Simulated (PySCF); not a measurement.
# C₁₀H₁₄: NMR shifts

Aim: predict the NMR shifts of C₁₀H₁₄ (`CCCCc1ccccc1`).

Computed with PySCF 2.14.0, with density-fitted response routines of our own, on a single molecule in the gas phase. Atoms count from 0, in the outputs and in this text.

**Measured values to compare with.**

From Pretsch, Buehlmann, Badertscher, Structure Determination of Organic Compounds, 4th ed. (2009), for a solution: ¹H shift of H17, H18 against TMS 2.61 ppm; ¹H shift of H15, H16 against TMS 1.6 ppm; ¹H shift of H13, H14 against TMS 1.34 ppm; ¹H shift of H10, H11, H12 against TMS 0.93 ppm.

How close the calculation comes is told below.

**1. Starting geometry**

24 atoms, charge 0, multiplicity 1; geometry from: GFN2-xTB.

Bonds of the start (Å): C0–C1 1.52, C1–C2 1.53, C2–C3 1.53, C3–C4 1.50, C4–C5 1.39, C5–C6 1.38, C6–C7 1.38, C7–C8 1.38, C8–C9 1.38, C9–C4 1.39, C0–H10 1.09, C0–H11 1.09, C0–H12 1.09, C1–H13 1.09, C1–H14 1.09, C2–H15 1.09, C2–H16 1.09, C3–H17 1.09, C3–H18 1.09, C5–H19 1.08, C6–H20 1.08, C7–H21 1.08, C8–H22 1.08, C9–H23 1.08.

**2. Nuclear shieldings: PBE0/pcSseg-1**

The job: settings as JSON, then the geometry in Å.

```
{"job": {"kind": "nmr", "xc": "PBE0", "basis": "pcSseg-1"}, "charge": 0, "multiplicity": 1}
C     -3.137669     0.231421     0.968776
C     -1.797099    -0.410666     0.632277
C     -1.565478    -0.476731    -0.875001
C     -0.241925    -1.164087    -1.237388
C      0.944327    -0.361741    -0.785084
C      1.631951    -0.685755     0.377076
C      2.708125     0.075541     0.798961
C      3.111325     1.176263     0.063389
C      2.434115     1.507690    -1.098026
C      1.360286     0.743861    -1.517341
H     -3.286840     0.268776     2.045472
H     -3.954735    -0.337342     0.529261
H     -3.181881     1.246891     0.581349
H     -1.768707    -1.422003     1.045369
H     -0.991005     0.161983     1.096235
H     -1.568189     0.535957    -1.284887
H     -2.386756    -1.027792    -1.339978
H     -0.216579    -2.155244    -0.779911
H     -0.200040    -1.288903    -2.322023
H      1.324124    -1.545102     0.956014
H      3.234346    -0.192065     1.704062
H      3.950650     1.772132     0.391385
H      2.745943     2.362891    -1.680181
H      0.839975     1.003789    -2.428785
```

Method: GIAO PBE0/pcSseg-1 NMR shielding, non-relativistic, gas phase.

The log of the run:

```text
coarse grid: 19544 points
cycle   1  E = -388.8510407644  dE =  1.404e+00  |g| = 4.678e-01  |ddm| = 4.493e+00
cycle   2  E = -388.8482146267  dE =  2.826e-03  |g| = 4.987e-01  |ddm| = 1.128e+00
cycle   3  E = -388.9142720878  dE = -6.606e-02  |g| = 3.419e-02  |ddm| = 5.264e-01
cycle   4  E = -388.9143892865  dE = -1.172e-04  |g| = 2.522e-02  |ddm| = 5.600e-02
cycle   5  E = -388.9145346950  dE = -1.454e-04  |g| = 8.274e-03  |ddm| = 2.932e-02
cycle   6  E = -388.9145517131  dE = -1.702e-05  |g| = 2.583e-03  |ddm| = 1.026e-02
cycle   7  E = -388.9145534801  dE = -1.767e-06  |g| = 2.185e-04  |ddm| = 2.626e-03
final grid: 187288 points
cycle   8  E = -388.9763775293  dE = -6.794e-05  |g| = 9.807e-03  |ddm| = 6.031e-02
cycle   9  E = -388.9763731814  dE =  4.348e-06  |g| = 1.073e-02  |ddm| = 2.170e-02
cycle  10  E = -388.9764034162  dE = -3.023e-05  |g| = 9.793e-04  |ddm| = 1.133e-02
cycle  11  E = -388.9764036260  dE = -2.098e-07  |g| = 4.205e-04  |ddm| = 1.354e-03
cycle  12  E = -388.9764036716  dE = -4.563e-08  |g| = 1.030e-04  |ddm| = 4.725e-04
cycle  13  E = -388.9764036742  dE = -2.577e-09  |g| = 3.184e-05  |ddm| = 1.311e-04
cycle  14  E = -388.9764036744  dE = -2.473e-10  |g| = 4.577e-06  |ddm| = 3.294e-05
converged SCF energy = -388.9764036744

GIAO shielding tensors (ppm)
atom      isotropic    diamagn.    paramagn.     s11        s22        s33       span
  0 C      169.958     244.828     -74.870    158.743    162.761    188.372     29.629
  1 C      161.379     248.598     -87.219    147.328    166.808    170.002     22.674
  2 C      147.237     250.437    -103.199    135.616    142.553    163.543     27.927
  3 C      145.523     246.471    -100.948    136.006    140.301    160.262     24.255
  4 C       38.083     261.322    -223.238    -60.843     -2.401    177.494    238.337
  5 C       51.307     251.920    -200.613    -56.342     47.494    162.770    219.112
  6 C       53.576     253.832    -200.255    -57.152     41.056    176.826    233.978
  7 C       55.742     254.115    -198.373    -53.565     41.750    179.041    232.606
  8 C       52.532     253.935    -201.402    -59.120     39.628    177.089    236.209
  9 C       53.280     250.939    -197.659    -52.816     44.363    168.291    221.107
 10 H       30.547      28.099       2.449     25.541     27.961     38.141     12.600
 11 H       30.814      28.110       2.704     26.609     28.643     37.189     10.580
 12 H       31.038      29.480       1.558     26.429     29.635     37.051     10.622
 13 H       30.729      32.970      -2.241     25.635     30.939     35.611      9.976
 14 H       30.423      34.219      -3.796     23.841     30.982     36.445     12.604
 15 H       30.431      34.019      -3.588     25.580     31.171     34.542      8.962
 16 H       30.073      32.373      -2.300     25.619     29.175     35.424      9.806
 17 H       29.392      32.559      -3.167     26.012     28.331     33.833      7.821
 18 H       28.625      31.372      -2.747     24.454     27.390     34.030      9.577
 19 H       24.324      34.265      -9.941     21.012     22.704     29.256      8.244
 20 H       24.174      30.576      -6.403     20.756     24.572     27.193      6.436
 21 H       24.224      29.155      -4.931     20.885     25.120     26.668      5.783
 22 H       24.076      29.798      -5.722     20.684     24.496     27.047      6.363
 23 H       24.202      33.368      -9.166     20.499     22.672     29.435      8.936
```

Run time: 46 s. Hardware: 1 thread, shared host.

Shifts follow as δ = σ(reference) − σ, with reference shieldings (ppm) from runs at the same level and on the same kind of geometry: ¹H TMS 31.72, ¹³C TMS 186.9. The references are single molecules in the gas phase. Atoms listed in one row are averaged.

```csv
atoms,environment,σ (ppm),δ (ppm),δ scaled to CDCl3,measured
C4,substituted aromatic carbon,38.1,148.8,143.4,–
"C5, C9",aromatic CH,52.3,134.6,129.5,–
"C6, C8",aromatic CH,53.1,133.9,128.7,–
C7,aromatic CH,55.7,131.2,126.1,–
C3,sp3 CH2 on an aromatic ring,145.5,41.4,38.5,–
C2,sp3 CH2,147.2,39.7,36.8,–
C1,sp3 CH2,161.4,25.5,23.0,–
C0,methyl carbon,170.0,17.0,14.6,–
"H20, H22",hydrogen on an aromatic CH,24.12,7.59,7.26,–
H21,hydrogen on an aromatic CH,24.22,7.49,7.17,–
"H19, H23",hydrogen on an aromatic CH,24.26,7.45,7.13,–
"H17, H18",hydrogen on an sp3 CH2 on an aromatic ring,29.01,2.71,2.66,2.61
"H15, H16",hydrogen on an sp3 CH2,30.25,1.47,1.49,1.60
"H13, H14",hydrogen on an sp3 CH2,30.58,1.14,1.18,1.34
"H10, H11, H12",hydrogen on a methyl carbon,30.80,0.92,0.97,0.93
```

The scaled column applies a straight-line fit of computed shieldings to shifts measured in CDCl3 (root-mean-square error 0.16 ppm for H, 1.9 ppm for C).

Measured values: solution, not stated per compound (mostly CDCl3 or CCl4); Pretsch, Buehlmann, Badertscher, Structure Determination of Organic Compounds, 4th ed. (2009), against TMS.

The run also stored atomic charges by several schemes (e):

```csv
atoms,Mulliken,IAO,Hirshfeld,ESP fit
C0,-0.26,-0.42,-0.12,-0.50
C1,-0.28,-0.25,-0.07,0.22
C2,-0.24,-0.24,-0.07,0.15
C3,-0.06,-0.26,-0.07,-0.43
C4,-0.31,0.01,0.01,0.23
"C5, C9",-0.02,-0.16,-0.05,-0.24
"C6, C8",-0.07,-0.15,-0.05,-0.12
C7,-0.08,-0.16,-0.06,-0.18
```

Mayer bond orders: C0–C1 1.07, C1–C2 1.02, C2–C3 1.04, C3–C4 1.05, C4–C5 1.41, C5–C6 1.44, C6–C7 1.44, C7–C8 1.43, C8–C9 1.45, C9–C4 1.40.

Ring of atoms C4, C5, C6, C7, C8, C9: NICS(0) -8.5, NICS(1) -11.3, NICS(1)zz -28.8 ppm (means of both faces).

**3. Outcome**

| quantity | value |
| --- | --- |
| ¹³C shifts against TMS (PBE0/pcSseg-1, means over atoms taken as alike) | 148.8, 134.6, 133.9, 131.2, 41.4, 39.7, 25.5, 17.0 ppm |
| ¹H shifts against TMS (PBE0/pcSseg-1, means over atoms taken as alike) | 7.59, 7.49, 7.45, 2.71, 1.47, 1.14, 0.92 ppm |
| measured, and computed on the same scale | H17 δ 2.61, 2.71; H15 δ 1.60, 1.47; H13 δ 1.34, 1.14; H10 δ 0.93, 0.92 ppm |

**Reading.** 4 measured ¹H shifts can be compared: mean absolute error 0.11 ppm, mean signed error -0.06 ppm. Vibration, temperature and solvent are missing from the calculation, and it holds one conformer, so part of the miss against the measured shifts is not the functional's. NICS(1)zz of -29 ppm above the planar ring from C4 marks a diatropic (aromatic) ring current.
